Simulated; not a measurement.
# AlH₆NOSSi: one molecule under many settings

Aim: run AlH₆NOSSi under a spread of inputs, and see what each costs and gives.

Method: the settings change from run to run; program: unnamed code, Gaussian basis.

### Step 1. The molecule

An earlier PBE0-D4 in a triple-zeta def2 set relaxation fixed the geometry.

SMILES `[NH2][Al]([SH])[O][SiH3]`, 11 atoms, charge 0, spin multiplicity 1.

Atoms are counted from 1 here; the program's logs count them from 0.

Bond lengths: N1–Al2 1.754 Å, N1–H6 1.006 Å, N1–H7 1.006 Å, Al2–S3 2.179 Å, Al2–O4 1.682 Å, S3–H8 1.344 Å, O4–Si5 1.623 Å, Si5–H9 1.486 Å, Si5–H10 1.490 Å, Si5–H11 1.487 Å. Angles: Al2–N1–H6 125.0°, Al2–N1–H7 124.3°, H6–N1–H7 110.7°, N1–Al2–S3 120.0°, N1–Al2–O4 119.8°, S3–Al2–O4 120.2°, Al2–S3–H8 92.2°, Al2–O4–Si5 159.2°, O4–Si5–H9 110.1°, O4–Si5–H10 110.6°, O4–Si5–H11 110.1°, H9–Si5–H10 108.6°, H9–Si5–H11 108.9°, H10–Si5–H11 108.5°.

### Step 2. SVWN5/aug-pcseg-2

Options: charge -1, multiplicity 2, atoms shaken by 0.08 Å, high accuracy.

in.yaml

```yaml
crystal:
  periodic: [false, false, false]
  atoms:
    - {symbol: N, position_ang: [-1.212574, 2.387553, 0.035613]}
    - {symbol: Al, position_ang: [-0.209675, 0.994314, -0.375135]}
    - {symbol: S, position_ang: [1.324314, 1.367718, -1.894866]}
    - {symbol: O, position_ang: [-0.141438, -0.608554, 0.443041]}
    - {symbol: Si, position_ang: [0.228335, -1.993274, 0.812326]}
    - {symbol: H, position_ang: [-1.213486, 3.139160, -0.301245]}
    - {symbol: H, position_ang: [-1.813620, 2.103056, 0.712181]}
    - {symbol: H, position_ang: [1.941580, 0.003333, -1.683615]}
    - {symbol: H, position_ang: [0.740859, -2.238358, 2.282707]}
    - {symbol: H, position_ang: [1.379862, -2.616088, 0.001910]}
    - {symbol: H, position_ang: [-1.015704, -2.889082, 0.441598]}
basis:
  gaussian: {orbitals: aug-pcseg-2}
total_charge: -1
magnetization: {spin_polarized: true, initial_magnetization: 1}
hamiltonian: {xc: {name: SVWN5}}
accuracy: high
output: {forces: true}
```

On the command line:

```bash
$ dft run in.yaml --threads 4 --pin off --events-out ev --progress --plain --max-ram 10444MiB
```

Log, cut to the lines that bear on the results:

```text
Functional definition: SVWN5
  name "SVWN5"
  cite "Dirac, Proc. Camb. Phil. Soc. 26, 376 (1930) doi:10.1017/S0305004100016108"
  cite "Slater, Phys. Rev. 81, 385 (1951) doi:10.1103/PhysRev.81.385"
  cite "Vosko, Wilk & Nusair, Can. J. Phys. 58, 1200 (1980) doi:10.1139/p80-159"
[...]
5944 factors; integrals over basis functions are off by at most 3.5e-9 eV
[...]
mean field -28826.11062666 eV, -1059.3400264901 hartree, gradient 6.7e-8 eV, S^2 0.750621; 10 other end points of the search recorded, 0 dependent functions left out
[...]
reference -28826.11063228 eV, -1059.3400266967 hartree; 33, 32 occupied and 347, 348 virtual orbitals, 5944 factors
Total energy: -28826.11063228 eV, -1059.3400266967 hartree
Atom 0 at    -1.212574     2.387553     0.035613 Å, force     2.834096   -14.782610     4.220743 eV/Å
Atom 1 at    -0.209675     0.994314    -0.375135 Å, force     0.342430    -1.325012     0.065994 eV/Å
Atom 2 at     1.324314     1.367718    -1.894866 Å, force     1.013550    -1.970499     0.242679 eV/Å
Atom 3 at    -0.141438    -0.608554     0.443041 Å, force    -1.452357     7.747250    -1.950983 eV/Å
Atom 4 at     0.228335    -1.993274     0.812326 Å, force     1.385427    -6.916804     1.416638 eV/Å
Atom 5 at    -1.213486     3.139160    -0.301245 Å, force    -0.370589    14.770434    -6.304844 eV/Å
Atom 6 at    -1.813620     2.103056     0.712181 Å, force    -2.826373    -0.181635     2.663749 eV/Å
Atom 7 at     1.941580     0.003333    -1.683615 Å, force    -0.864781     1.895855    -0.277735 eV/Å
Atom 8 at     0.740859    -2.238358     2.282707 Å, force    -0.560549     0.236145    -0.765625 eV/Å
Atom 9 at     1.379862    -2.616088     0.001910 Å, force    -0.268376     0.250500     0.144153 eV/Å
Atom 10 at    -1.015704    -2.889082     0.441598 Å, force     0.767522     0.276374     0.545231 eV/Å
Dipole moment:     0.384441    -0.521769     0.111172 e Å
```

It took 25 s on 4 threads of AMD EPYC 9R45, shared host; peak memory 5.3 GiB.

Largest force 16.064 eV/Å, ⟨S²⟩ 0.751.

### Step 3. B3LYP/aug-cc-pVTZ

in.yaml

```yaml
crystal:
  periodic: [false, false, false]
  atoms:
    - {symbol: N, position_ang: [-1.162574, 2.278122, 0.047979]}
    - {symbol: Al, position_ang: [-0.049165, 0.994496, -0.388588]}
    - {symbol: S, position_ang: [1.467382, 1.340564, -1.914716]}
    - {symbol: O, position_ang: [-0.155986, -0.501500, 0.373817]}
    - {symbol: Si, position_ang: [0.186528, -2.044888, 0.740802]}
    - {symbol: H, position_ang: [-1.168998, 3.199317, -0.356451]}
    - {symbol: H, position_ang: [-1.885749, 2.189348, 0.742213]}
    - {symbol: H, position_ang: [1.948357, 0.091028, -1.794633]}
    - {symbol: H, position_ang: [0.551011, -2.158682, 2.177360]}
    - {symbol: H, position_ang: [1.328820, -2.537593, -0.079791]}
    - {symbol: H, position_ang: [-0.994426, -2.907112, 0.472607]}
basis:
  gaussian: {orbitals: aug-cc-pVTZ}
hamiltonian: {xc: {name: B3LYP}}
output: {forces: true}
```

The command is unchanged.

Log, cut to the lines that bear on the results:

```text
Functional definition: B3LYP
  name "B3LYP"
  cite "Stephens, Devlin, Chabalowski & Frisch, J. Phys. Chem. 98, 11623 (1994) doi:10.1021/j100096a001"
  cite "Becke, Phys. Rev. A 38, 3098 (1988) doi:10.1103/PhysRevA.38.3098"
  cite "Lee, Yang & Parr, Phys. Rev. B 37, 785 (1988) doi:10.1103/PhysRevB.37.785"
  cite "Vosko, Wilk & Nusair, Can. J. Phys. 58, 1200 (1980) doi:10.1139/p80-159"
[...]
1855 factors; their error is unknown
[...]
mean field -28954.21495190 eV, -1064.0477736104 hartree, gradient 4.4e-5 eV, S^2 0.000000; 0 other end points of the search recorded, 0 dependent functions left out
[...]
reference -28954.21532525 eV, -1064.0477873309 hartree; 32, 32 occupied and 348, 348 virtual orbitals, 1855 factors
Total energy: -28954.21532525 eV, -1064.0477873309 hartree
Atom 0 at    -1.162574     2.278122     0.047979 Å, force    -0.136779     0.163103     0.051183 eV/Å
Atom 1 at    -0.049165     0.994496    -0.388588 Å, force     0.026033     0.055693    -0.047234 eV/Å
Atom 2 at     1.467382     1.340564    -1.914716 Å, force     0.126438     0.080734    -0.150520 eV/Å
Atom 3 at    -0.155986    -0.501500     0.373817 Å, force    -0.097278     0.155960     0.020293 eV/Å
Atom 4 at     0.186528    -2.044888     0.740802 Å, force     0.080692    -0.477227     0.130295 eV/Å
Atom 5 at    -1.168998     3.199317    -0.356451 Å, force    -0.025908     0.033646     0.008729 eV/Å
Atom 6 at    -1.885749     2.189348     0.742213 Å, force    -0.029560     0.028704     0.013888 eV/Å
Atom 7 at     1.948357     0.091028    -1.794633 Å, force     0.059074    -0.045599    -0.033147 eV/Å
Atom 8 at     0.551011    -2.158682     2.177360 Å, force    -0.004953    -0.008349    -0.032000 eV/Å
Atom 9 at     1.328820    -2.537593    -0.079791 Å, force    -0.029685     0.002559     0.028587 eV/Å
Atom 10 at    -0.994426    -2.907112     0.472607 Å, force     0.031926     0.010776     0.009925 eV/Å
Dipole moment:    -0.189952     0.095454     0.129466 e Å
```

Run time: 5.5 s. Hardware: 4 threads of AMD EPYC 9R45, shared host; peak memory 1.9 GiB.

Largest force 0.501 eV/Å, dipole 1.20 D.

### Step 4. CAM-B3LYP/def2-TZVPD

This run has D4 dispersion, the search for lower states set to full.

in.yaml, as its differences from that of step 3:

```diff
@@ -15,4 +15,5 @@
 basis:
-  gaussian: {orbitals: aug-cc-pVTZ}
-hamiltonian: {xc: {name: B3LYP}}
+  gaussian: {orbitals: def2-TZVPD}
+hamiltonian: {xc: {name: CAM-B3LYP}, dispersion: d4}
+scf: {lower_state_search: full}
 output: {forces: true}
```

Launched as before.

Log, cut to the lines that bear on the results:

```text
Functional definition: CAM-B3LYP
  name "CAM-B3LYP"
  cite "Yanai, Tew & Handy, Chem. Phys. Lett. 393, 51 (2004) doi:10.1016/j.cplett.2004.06.011"
  cite "Iikura, Tsuneda, Yanai & Hirao, J. Chem. Phys. 115, 3540 (2001) doi:10.1063/1.1383587"
  cite "Becke, Phys. Rev. A 38, 3098 (1988) doi:10.1103/PhysRevA.38.3098"
  cite "Lee, Yang & Parr, Phys. Rev. B 37, 785 (1988) doi:10.1103/PhysRevB.37.785"
  cite "Vosko, Wilk & Nusair, Can. J. Phys. 58, 1200 (1980) doi:10.1139/p80-159"
[...]
  # Exact exchange under (alpha + beta erf(omega r))/r, Becke's under what is left of 1/r.
[...]
1522 factors; their error is unknown
584 factors; integrals over basis functions are off by at most 3.5e-5 eV
[...]
mean field -28951.76879239 eV, -1063.9578789065 hartree, gradient 3.9e-5 eV, S^2 0.000000; 0 other end points of the search recorded, 0 dependent functions left out
[...]
Atom 1 at    -0.049165     0.994496    -0.388588 Å, force    -0.031968    -0.012411     0.035693 eV/Å
Atom 2 at     1.467382     1.340564    -1.914716 Å, force    -0.024212    -0.111766     0.071272 eV/Å
Atom 3 at    -0.155986    -0.501500     0.373817 Å, force     0.040702     0.056670    -0.063404 eV/Å
Atom 4 at     0.186528    -2.044888     0.740802 Å, force     0.007961    -0.125912     0.041745 eV/Å
Atom 5 at    -1.168998     3.199317    -0.356451 Å, force    -0.013137     0.018108     0.004083 eV/Å
Atom 6 at    -1.885749     2.189348     0.742213 Å, force    -0.013999     0.016471     0.005253 eV/Å
Atom 7 at     1.948357     0.091028    -1.794633 Å, force    -0.000791     0.080332    -0.034951 eV/Å
Atom 8 at     0.551011    -2.158682     2.177360 Å, force    -0.032207     0.017044    -0.131346 eV/Å
Atom 9 at     1.328820    -2.537593    -0.079791 Å, force    -0.105632     0.058828     0.072849 eV/Å
Atom 10 at    -0.994426    -2.907112     0.472607 Å, force     0.106303     0.085434     0.022690 eV/Å
Dipole moment:    -0.193190     0.088049     0.135645 e Å
```

It took 3.2 s on 4 threads of AMD EPYC 9R45, shared host; peak memory 1.1 GiB.

Largest force 0.141 eV/Å, dipole 1.21 D.

### Step 5. r2SCAN/def2-SVP

Set apart from the defaults: D3(BJ) with three-body dispersion.

in.yaml, as its differences from that of step 4:

```diff
@@ -15,5 +15,4 @@
 basis:
-  gaussian: {orbitals: def2-TZVPD}
-hamiltonian: {xc: {name: CAM-B3LYP}, dispersion: d4}
-scf: {lower_state_search: full}
+  gaussian: {orbitals: def2-SVP}
+hamiltonian: {xc: {name: r2SCAN}, dispersion: d3bjatm}
 output: {forces: true}
```

Same command.

Log, cut to the lines that bear on the results:

```text
Functional definition: r2SCAN
  name "r2SCAN"
  cite "Furness, Kaplan, Ning, Perdew & Sun, J. Phys. Chem. Lett. 11, 8208 (2020) doi:10.1021/acs.jpclett.0c02405"
  cite "Furness, Kaplan, Ning, Perdew & Sun, J. Phys. Chem. Lett. 11, 9248 (2020) doi:10.1021/acs.jpclett.0c03077"
  parent r2scan
[...]
1257 factors; their error is unknown
[...]
mean field -28934.81973931 eV, -1063.3350126945 hartree, gradient 3.2e-5 eV, S^2 0.000000; 0 other end points of the search recorded, 0 dependent functions left out
[...]
reference -28934.81975144 eV, -1063.3350131400 hartree; 32, 32 occupied and 80, 80 virtual orbitals, 1257 factors
Total energy: -28934.89282390 eV, -1063.3376985034 hartree
Atom 0 at    -1.162574     2.278122     0.047979 Å, force     0.211578    -0.223878    -0.092082 eV/Å
Atom 1 at    -0.049165     0.994496    -0.388588 Å, force     0.030352     0.404558    -0.205849 eV/Å
Atom 2 at     1.467382     1.340564    -1.914716 Å, force    -0.003449     0.199634    -0.085959 eV/Å
Atom 3 at    -0.155986    -0.501500     0.373817 Å, force    -0.156676     0.315206     0.005713 eV/Å
Atom 4 at     0.186528    -2.044888     0.740802 Å, force     0.082299    -0.652142     0.205878 eV/Å
Atom 5 at    -1.168998     3.199317    -0.356451 Å, force    -0.041370     0.373626    -0.128829 eV/Å
Atom 6 at    -1.885749     2.189348     0.742213 Å, force    -0.293584     0.013010     0.260038 eV/Å
Atom 7 at     1.948357     0.091028    -1.794633 Å, force     0.096991    -0.195646    -0.000744 eV/Å
Atom 8 at     0.551011    -2.158682     2.177360 Å, force     0.045722    -0.051585     0.127671 eV/Å
Atom 9 at     1.328820    -2.537593    -0.079791 Å, force     0.113481    -0.069027    -0.070046 eV/Å
Atom 10 at    -0.994426    -2.907112     0.472607 Å, force    -0.085345    -0.113755    -0.015790 eV/Å
Dipole moment:    -0.217046     0.088284     0.157087 e Å
```

It took 1 s on 4 threads of AMD EPYC 9R45, shared host.

Largest force 0.689 eV/Å, dipole 1.35 D.

### Step 6. PBEsol/STO-3G

Options: finite nuclei.

in.yaml, as its differences from that of step 5:

```diff
@@ -15,4 +15,3 @@
 basis:
-  gaussian: {orbitals: def2-SVP}
-hamiltonian: {xc: {name: r2SCAN}, dispersion: d3bjatm}
-output: {forces: true}
+  gaussian: {orbitals: STO-3G, nuclear_model: gaussian}
+hamiltonian: {xc: {name: PBEsol}}
```

Launched as before.

Log:

```text
Functional definition: PBEsol
  name "PBEsol"
  cite "Perdew et al., Phys. Rev. Lett. 100, 136406 (2008) doi:10.1103/PhysRevLett.100.136406"
  cite "Perdew, Burke & Ernzerhof, Phys. Rev. Lett. 77, 3865 (1996) doi:10.1103/PhysRevLett.77.3865"
  parent pbesol
  exchange = pbesol_x
  correlation = pbesol_c
509 factors; integrals over basis functions are off by at most 3.4e-5 eV
mean field evaluation 1: about -28527.5516 eV, gradient 4.0e1 eV
mean field evaluation 2: about -28516.5524 eV, gradient 7.6e1 eV
mean field evaluation 4: about -28532.6170 eV, gradient 3.7e0 eV
mean field evaluation 8: about -28532.6094 eV, gradient 9.4e-2 eV
mean field -28532.60945578 eV, -1048.5540574027 hartree, gradient 1.4e-5 eV, S^2 0.000000; 0 other end points of the search recorded, 0 dependent functions left out
reference -28532.60948274 eV, -1048.5540583935 hartree; 32, 32 occupied and 11, 11 virtual orbitals, 509 factors
Total energy: -28532.60948274 eV, -1048.5540583935 hartree
```

Wall time 0.25 s (4 threads of AMD EPYC 9R45, shared host).

[end of part 1 of 2]
